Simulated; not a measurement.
**GeAsH (singlet): one geometry, many settings at a displaced geometry (v2)**

What do other methods and options give for GeAsH (singlet) at this geometry, and how long do they take?

Method: the settings change from run to run; program: unnamed code, Gaussian basis.

14 further runs of the same task are left out: 6 that didn't finish, 8 set aside as unsound or not needed.

## 1. The system

The geometry is a PBE0/def2-TZVP stationary point (not a proven minimum) with its atoms shifted at random (size 0.100 Å). No spin-orbit coupling is included. The filled d shell of Ge, As may be among the frozen orbitals whatever the setting's name suggests; the logs give the count.

3 atoms, charge 0, spin multiplicity 1.

Atoms are counted from 1 here; the program's logs count them from 0.

Bond lengths: Ge1–As2 2.086 Å, Ge1–H3 1.532 Å. Angles: As2–Ge1–H3 172.1°.

Geometry (Å):

```xyz
3
charge 0, multiplicity 1
Ge    0.08438    0.00522    0.18340
As   -0.08050    0.01360   -1.89601
H    -0.00388   -0.01883    1.71261
```

## 2. HF/6-31G

Contents of in.yaml:

```yaml
crystal:
  periodic: [false, false, false]
  atoms:
    - {symbol: Ge, position_ang: [0.084376, 0.005225, 0.183398]}
    - {symbol: As, position_ang: [-0.080498, 0.013599, -1.896009]}
    - {symbol: H, position_ang: [-0.003878, -0.018825, 1.712611]}
basis:
  gaussian: {orbitals: 6-31G}
magnetization: {spin_polarized: false}
hamiltonian: {xc: hf}
output: {orbitals: {seedname: orbitals}}
```

Launch:

```
dft run in.yaml --threads 1 --pin off --events-out ev --progress --plain --max-ram 2393MiB
```

The log of the run:

```text
Functional definition: HF
  name "HF"
  cite "Fock, Z. Phys. 61, 126 (1930) doi:10.1007/BF01340294"
  parent pbe
  exchange = exact_x
  correlation = 0
534 factors; integrals over basis functions are off by at most 4.2e-4 eV
mean field evaluation 1: about -117263.6706 eV, gradient 1.5e1 eV
mean field evaluation 2: about -117263.6980 eV, gradient 1.5e1 eV
mean field evaluation 4: about -117264.7405 eV, gradient 1.6e0 eV
mean field evaluation 8: about -117264.7581 eV, gradient 8.2e-4 eV
mean field -117264.75810885 eV, -4309.4003755922 hartree, gradient 1.3e-5 eV, S^2 0.000000; 0 other end points of the search recorded, 0 dependent functions left out
reference -117264.75810885 eV, -4309.4003755922 hartree; 33, 33 occupied and 27, 27 virtual orbitals, 534 factors
Total energy: -117264.75810885 eV, -4309.4003755922 hartree
```

Wall time 0.9 s (1 thread of Arm Neoverse V1, shared host).

## 3. BCCD on RHF/def2-SVP

in.yaml, as its differences from that of step 2:

```diff
@@ -7,5 +7,4 @@
 basis:
-  gaussian: {orbitals: 6-31G}
+  gaussian: {orbitals: def2-SVP}
 magnetization: {spin_polarized: false}
-hamiltonian: {xc: hf}
-output: {orbitals: {seedname: orbitals}}
+correlation: {method: bccd, electrons: valence}
```

The command is unchanged.

The log of the run, shortened:

```text
Functional definition: HF
  name "HF"
  cite "Fock, Z. Phys. 61, 126 (1930) doi:10.1007/BF01340294"
  parent pbe
[...]
683 factors; integrals over basis functions are off by at most 1.4e-3 eV
[...]
mean field -117269.01404334 eV, -4309.5567783000 hartree, gradient 1.4e-6 eV, S^2 0.000000; 0 other end points of the search recorded, 0 dependent functions left out; unrestricted orbitals would lower it
18 core orbitals not correlated: weight in the atoms' cores, before any rotation towards them, 1.000 or more for the frozen orbitals, at most 0.000 for the correlated occupied ones
reference -117269.01404334 eV, -4309.5567783000 hartree; 15, 15 occupied and 36, 36 virtual orbitals, 683 factors
second order -12.47758721 eV of doubles, -0.00000000 eV of singles
cycle   1  -11.76524145 eV  change    7.1e-1 eV  update   1.2e-1
[...]
cycle  10  -12.31536645 eV  change    1.2e-5 eV  update   1.5e-5
Total energy: -117281.32940978 eV, -4310.0093596692 hartree
```

Wall time 2.5 s (1 thread of Arm Neoverse V1, shared host).

From the report: correlation -12.3154 eV; largest double amplitude 0.13.

## 4. FCI/STO-3G

in.yaml, as its differences from that of step 3:

```diff
@@ -7,4 +7,3 @@
 basis:
-  gaussian: {orbitals: def2-SVP}
-magnetization: {spin_polarized: false}
-correlation: {method: bccd, electrons: valence}
+  gaussian: {orbitals: STO-3G}
+correlation: {method: fci, electrons: outside_noble_gas}
```

Launched as before.

The log of the run:

```text
Functional definition: HF
  name "HF"
  cite "Fock, Z. Phys. 61, 126 (1930) doi:10.1007/BF01340294"
  parent pbe
  exchange = exact_x
  correlation = 0
450 factors; integrals over basis functions are off by at most 4.5e-8 eV
mean field evaluation 1: about -115959.7065 eV, gradient 2.3e1 eV
mean field evaluation 2: about -115959.7137 eV, gradient 2.3e1 eV
mean field evaluation 4: about -115962.5078 eV, gradient 1.6e0 eV
mean field evaluation 8: about -115962.5293 eV, gradient 6.2e-3 eV
mean field -115962.52931421 eV, -4261.5443500716 hartree, gradient 3.8e-6 eV, S^2 0.000000; 0 other end points of the search recorded, 0 dependent functions left out; unrestricted orbitals would lower it
mean field evaluation 16: about -115963.3155 eV, gradient 1.6e-1 eV
28 core orbitals not correlated, not the lowest: weight in the atoms' cores, before any rotation towards them, 0.804 or more for the frozen orbitals, at most 0.155 for the correlated occupied ones
reference -115962.52931421 eV, -4261.5443500716 hartree; 5, 5 occupied and 4, 4 virtual orbitals, 450 factors
state -115966.11064515 eV, -4261.6759615564 hartree
Total energy: -115966.11064515 eV, -4261.6759615564 hartree
```

Wall time 0.72 s (1 thread of Arm Neoverse V1, shared host).

From the report: 8,036 determinants, symmetry A'.

## 5. BCCD(T)/def2-mTZVP

in.yaml, as its differences from that of step 4:

```diff
@@ -7,3 +7,6 @@
 basis:
-  gaussian: {orbitals: STO-3G}
-correlation: {method: fci, electrons: outside_noble_gas}
+  gaussian: {orbitals: def2-mTZVP}
+magnetization: {spin_polarized: true, initial_magnetization: 0}
+hamiltonian: {xc: {name: PBE}, pseudopotentials: {relativity: none}}
+correlation: {method: bccd_t, electrons: outside_noble_gas}
+scf: {lower_state_search: light}
```

Same command.

The log of the run, shortened:

```text
Functional definition: PBE
  name "PBE"
  cite "Perdew, Burke & Ernzerhof, Phys. Rev. Lett. 77, 3865 (1996) doi:10.1103/PhysRevLett.77.3865"
  parent pbe
[...]
748 factors; integrals over basis functions are off by at most 6.7e-4 eV
[...]
mean field -117357.03221792 eV, -4312.7913865551 hartree, gradient 3.9e-6 eV, S^2 0.000000; 2 other end points of the search recorded, 0 dependent functions left out
28 core orbitals not correlated: weight in the atoms' cores, before any rotation towards them, 0.998 or more for the frozen orbitals, at most 0.001 for the correlated occupied ones
reference -117282.33673574 eV, -4310.0463782154 hartree; 5, 5 occupied and 42, 42 virtual orbitals, 748 factors
second order -5.87811677 eV of doubles, -0.40550660 eV of singles
cycle   1  -5.93993522 eV  change    3.3e-1 eV  update   1.3e-1
[...]
cycle  11  -6.32901299 eV  change   -9.1e-8 eV  update   5.2e-6
perturbative correction -0.38932611 eV, -0.0143074707 hartree
Total energy: -117289.05507484 eV, -4310.2932726236 hartree
```

Wall time 5.5 s (1 thread of Arm Neoverse V1, shared host).

From the report: ⟨S²⟩ of the determinant 0.000 (pure singlet: 0.00); correlation -6.7183 eV; largest double amplitude 0.13.

## 6. CCSD on RHF/cc-pVDZ

Contents of in.yaml:

```yaml
crystal:
  periodic: [false, false, false]
  atoms:
    - {symbol: Ge, position_ang: [0.084376, 0.005225, 0.183398]}
    - {symbol: As, position_ang: [-0.080498, 0.013599, -1.896009]}
    - {symbol: H, position_ang: [-0.003878, -0.018825, 1.712611]}
basis:
  gaussian: {orbitals: cc-pVDZ}
magnetization: {spin_polarized: false}
correlation: {method: ccsd, electrons: outside_noble_gas}
output: {forces: true}
```

Same command.

The log of the run, shortened:

```text
Functional definition: HF
  name "HF"
  cite "Fock, Z. Phys. 61, 126 (1930) doi:10.1007/BF01340294"
  parent pbe
[...]
700 factors; integrals over basis functions are off by at most 1.2e-3 eV
[...]
mean field -117282.10240950 eV, -4310.0377668848 hartree, gradient 9.7e-7 eV, S^2 0.000000; 0 other end points of the search recorded, 0 dependent functions left out; unrestricted orbitals would lower it
28 core orbitals not correlated: weight in the atoms' cores, before any rotation towards them, 0.999 or more for the frozen orbitals, at most 0.001 for the correlated occupied ones
reference -117282.10240950 eV, -4310.0377668848 hartree; 5, 5 occupied and 26, 26 virtual orbitals, 700 factors
second order -5.33218135 eV of doubles, -0.00000000 eV of singles
cycle   1  -5.51748914 eV  change   -1.9e-1 eV  update   1.0e-1
[...]
cycle  12  -5.85525352 eV  change    1.6e-6 eV  update   1.3e-6
[...]
Total energy: -117287.95766302 eV, -4310.2529434828 hartree
Atom 0 at     0.084376     0.005225     0.183398 Å, force     0.011252    -0.013057     1.298155 eV/Å
Atom 1 at    -0.080498     0.013599    -1.896009 Å, force    -0.064891     0.008889    -1.336364 eV/Å
Atom 2 at    -0.003878    -0.018825     1.712611 Å, force     0.053638     0.004168     0.038208 eV/Å
Dipole moment:     0.002991    -0.003398     0.338293 e Å
```

Wall time 3.4 s (1 thread of Arm Neoverse V1, shared host).

From the report: correlation -5.8553 eV; T1 0.022; largest double amplitude 0.13.

## 7. BCCD(T)/cc-pVTZ

in.yaml, as its differences from that of step 6:

```diff
@@ -7,5 +7,6 @@
 basis:
-  gaussian: {orbitals: cc-pVDZ}
+  gaussian: {orbitals: cc-pVTZ}
 magnetization: {spin_polarized: false}
-correlation: {method: ccsd, electrons: outside_noble_gas}
-output: {forces: true}
+hamiltonian: {xc: {name: B3LYP}}
+correlation: {method: bccd_t, electrons: outside_noble_gas}
+accuracy: high
```

The command is unchanged.

The log of the run, shortened:

```text
Functional definition: B3LYP
  name "B3LYP"
  cite "Stephens, Devlin, Chabalowski & Frisch, J. Phys. Chem. 98, 11623 (1994) doi:10.1021/j100096a001"
  cite "Becke, Phys. Rev. A 38, 3098 (1988) doi:10.1103/PhysRevA.38.3098"
  cite "Lee, Yang & Parr, Phys. Rev. B 37, 785 (1988) doi:10.1103/PhysRevB.37.785"
  cite "Vosko, Wilk & Nusair, Can. J. Phys. 58, 1200 (1980) doi:10.1139/p80-159"
[...]
1360 factors; integrals over basis functions are off by at most 4.8e-9 eV
[...]
mean field -117379.39407363 eV, -4313.6131695951 hartree, gradient 2.5e-8 eV, S^2 0.000000; 0 other end points of the search recorded, 0 dependent functions left out
28 core orbitals not correlated: weight in the atoms' cores, before any rotation towards them, 0.998 or more for the frozen orbitals, at most 0.001 for the correlated occupied ones
reference -117285.17787779 eV, -4310.1507882600 hartree; 5, 5 occupied and 67, 67 virtual orbitals, 1360 factors
second order -6.91588016 eV of doubles, -0.34039750 eV of singles
cycle   1  -6.95097485 eV  change    2.9e-1 eV  update   1.3e-1
[...]
cycle  24  -7.34790146 eV  change  -3.2e-11 eV  update   1.1e-9
perturbative correction -0.49899052 eV, -0.0183375633 hartree
Total energy: -117293.02476977 eV, -4310.4391562212 hartree
```

It took 19 s on 1 thread of Arm Neoverse V1, shared host; peak memory 0.4 GiB.

From the report: correlation -7.8469 eV; largest double amplitude 0.12.

## 8. CCSDT on UHF/STO-3G

Contents of in.yaml:

```yaml
crystal:
  periodic: [false, false, false]
  atoms:
    - {symbol: Ge, position_ang: [0.084376, 0.005225, 0.183398]}
    - {symbol: As, position_ang: [-0.080498, 0.013599, -1.896009]}
    - {symbol: H, position_ang: [-0.003878, -0.018825, 1.712611]}
basis:
  gaussian: {orbitals: STO-3G}
magnetization: {spin_polarized: true, initial_magnetization: 0}
hamiltonian: {pseudopotentials: {relativity: scalar}}
correlation: {method: ccsdt, electrons: valence}
output: {forces: true}
```

The command is unchanged.

The log of the run, shortened:

```text
Functional definition: HF
  name "HF"
  cite "Fock, Z. Phys. 61, 126 (1930) doi:10.1007/BF01340294"
  parent pbe
[...]
450 factors; integrals over basis functions are off by at most 3.8e-8 eV
[...]
mean field -116941.07080867 eV, -4297.5050867138 hartree, gradient 1.3e-6 eV, S^2 1.138726; 9 other end points of the search recorded, 0 dependent functions left out
determinant -116941.07080867 eV, -4297.5050867138 hartree, with singles and doubles -116943.86623701 eV, -4297.6078168104 hartree
determinant -116937.66202712 eV, -4297.3798163026 hartree, with singles and doubles -116939.65494490 eV, -4297.4530546799 hartree
determinant -116937.57300175 eV, -4297.3765446805 hartree, with singles and doubles -116939.55249139 eV, -4297.4492895831 hartree
determinant -116940.28298734 eV, -4297.4761348139 hartree, with singles and doubles -116943.92091655 eV, -4297.6098262467 hartree
18 core orbitals not correlated: weight in the atoms' cores, before any rotation towards them, 1.000 or more for the frozen orbitals, at most 0.000 for the correlated occupied ones
reference -116941.07080867 eV, -4297.5050867138 hartree; 15, 15 occupied and 4, 4 virtual orbitals, 450 factors
second order -1.33542387 eV of doubles, -0.00000000 eV of singles
cycle   1  -1.62371483 eV  change   -2.9e-1 eV  update   1.1e-1
[...]
cycle  23  -2.90882161 eV  change    9.5e-7 eV  update   5.5e-7
[...]
Total energy: -116943.97963028 eV, -4297.6119839364 hartree
Relativity: scalar
Atom 0 at     0.084376     0.005225     0.183398 Å, force    -0.467979    -0.025608    -1.329566 eV/Å
Atom 1 at    -0.080498     0.013599    -1.896009 Å, force     0.298736    -0.009023     3.198218 eV/Å
Atom 2 at    -0.003878    -0.018825     1.712611 Å, force     0.169242     0.034632    -1.868652 eV/Å
Dipole moment:     0.003672    -0.002733     0.282131 e Å
```

Run time: 17 s. Hardware: 1 thread of Arm Neoverse V1, shared host; peak memory 0.25 GiB.

From the report: ⟨S²⟩ of the determinant 1.139 (pure singlet: 0.00); correlation -2.9088 eV; T1 0.074; largest double amplitude 0.25. The determinant is far from a pure spin state, so its energy mixes those of several spin states (harmless only where they are near-degenerate, as at dissociation).

## 9. CCSD/STO-3G

Contents of in.yaml:

```yaml
crystal:
  periodic: [false, false, false]
  atoms:
    - {symbol: Ge, position_ang: [0.084376, 0.005225, 0.183398]}
    - {symbol: As, position_ang: [-0.080498, 0.013599, -1.896009]}
    - {symbol: H, position_ang: [-0.003878, -0.018825, 1.712611]}
basis:
  gaussian: {orbitals: STO-3G, point_charges: [{charge: 1.00, position_ang: [4.338, -0.693, 0.646]}]}
magnetization: {spin_polarized: true, initial_magnetization: 0}
hamiltonian: {xc: {name: PBE0}}
correlation: {method: ccsd, electrons: outside_noble_gas}
accuracy: high
```

Same command.

The log of the run, shortened:

```text
Functional definition: PBE0
  name "PBE0"
  cite "Adamo & Barone, J. Chem. Phys. 110, 6158 (1999) doi:10.1063/1.478522"
  cite "Perdew, Burke & Ernzerhof, Phys. Rev. Lett. 77, 3865 (1996) doi:10.1103/PhysRevLett.77.3865"
  parent pbe
[...]
475 factors; integrals over basis functions are off by at most 5.2e-9 eV
[...]
mean field -116023.41182148 eV, -4263.7817409461 hartree, gradient 2.4e-8 eV, S^2 0.000000; 2 other end points of the search recorded, 0 dependent functions left out
28 core orbitals not correlated, not the lowest: weight in the atoms' cores, before any rotation towards them, 0.673 or more for the frozen orbitals, at most 0.224 for the correlated occupied ones
reference -115961.50241616 eV, -4261.5066122643 hartree; 5, 5 occupied and 4, 4 virtual orbitals, 475 factors
second order -3.16768081 eV of doubles, -0.06725888 eV of singles
cycle   1  -3.13950652 eV  change    8.9e-2 eV  update   9.5e-2
[...]
cycle  22  -3.52718256 eV  change   5.6e-11 eV  update  8.7e-10
WARN: the results are in doubt because among natural orbitals full CI differs from the method by -0.093 eV
Total energy: -115965.02959872 eV, -4261.6362338326 hartree
In doubt: among natural orbitals full CI differs from the method by -0.093 eV
```

Run time: 4.1 s. Hardware: 1 thread of Arm Neoverse V1, shared host.

From the report: ⟨S²⟩ of the determinant 0.000 (pure singlet: 0.00); correlation -3.5272 eV; T1 0.011; largest double amplitude 0.21. The orbitals are Kohn-Sham ones, so correlation energy and T1 don't compare with those on Hartree-Fock orbitals. Mind the lines of doubt at the end of the log.

## 10. NEVPT2(4,9)/6-31G

Contents of in.yaml:

```yaml
crystal:
  periodic: [false, false, false]
  atoms:
    - {symbol: Ge, position_ang: [0.084376, 0.005225, 0.183398]}
    - {symbol: As, position_ang: [-0.080498, 0.013599, -1.896009]}
    - {symbol: H, position_ang: [-0.003878, -0.018825, 1.712611]}
basis:
  gaussian: {orbitals: 6-31G}
hamiltonian: {pseudopotentials: {relativity: scalar}}
correlation: {method: sc_nevpt2, electrons: outside_noble_gas, active_space: {window: {electrons: 4, orbitals: 9}}}
```

Launched as before.

The log of the run:

```text
Functional definition: HF
  name "HF"
  cite "Fock, Z. Phys. 61, 126 (1930) doi:10.1007/BF01340294"
  parent pbe
  exchange = exact_x
  correlation = 0
540 factors; integrals over basis functions are off by at most 4.1e-4 eV
mean field evaluation 1: about -118273.0424 eV, gradient 1.7e1 eV
mean field evaluation 2: about -118273.0889 eV, gradient 1.7e1 eV
mean field evaluation 4: about -118274.1244 eV, gradient 1.9e0 eV
mean field evaluation 8: about -118274.1412 eV, gradient 1.0e-3 eV
mean field -118274.14121337 eV, -4346.4945204990 hartree, gradient 3.4e-6 eV, S^2 0.000000; 0 other end points of the search recorded, 0 dependent functions left out; unrestricted orbitals would lower it
reference -118274.14121337 eV, -4346.4945204990 hartree; 33, 33 occupied and 27, 27 virtual orbitals, 540 factors
state -118275.79368106 eV, -4346.5552475667 hartree
state -118275.79368106 eV, -4346.5552475667 hartree; corrected -118277.63927530 eV, -4346.6230719039 hartree
Total energy: -118277.63927530 eV, -4346.6230719039 hartree
Relativity: scalar
```

Run time: 42 s. Hardware: 1 thread of Arm Neoverse V1, shared host.

From the report: 656 determinants; active occupations 1.89, 1.88, 0.11, 0.11, 0.00, 0.00, 0.00, 0.00, 0.00.

## 11. All runs side by side

 † marks a result that the program doubts.

```tsv
level	correlated	functions	energy (eV)	time
HF/6-31G		60	-117264.7581	0.9 s
BCCD on RHF/def2-SVP	valence	69	-117281.3294	2.5 s
FCI/STO-3G	outside noble gas	37	-115966.1106	0.72 s
BCCD(T)/def2-mTZVP (on PBE orbitals)	outside noble gas	75	-117289.0551	5.5 s
CCSD on RHF/cc-pVDZ	outside noble gas	59	-117287.9577	3.4 s
BCCD(T)/cc-pVTZ (on B3LYP orbitals)	outside noble gas	100	-117293.0248	19 s
CCSDT on UHF/STO-3G (relativity set)	valence	37	-116943.9796	17 s
CCSD/STO-3G (beside a point charge, on PBE0 orbitals) †	outside noble gas	37	-115965.0296	4.1 s
NEVPT2(4,9)/6-31G (relativity set)	outside noble gas	60	-118277.6393	42 s
```

## 12. Results

| quantity | value |
| --- | --- |
| runs | 9 |
| quickest | FCI/STO-3G, 0.72 s |
| slowest | NEVPT2(4,9)/6-31G (relativity set), 42 s |

In words: Total energies in different bases, with other cores or another treatment of relativity can't be set against each other. NEVPT2(4,9)/6-31G (relativity set) took 58 times as long as FCI/STO-3G; the jobs differ in more than the method.
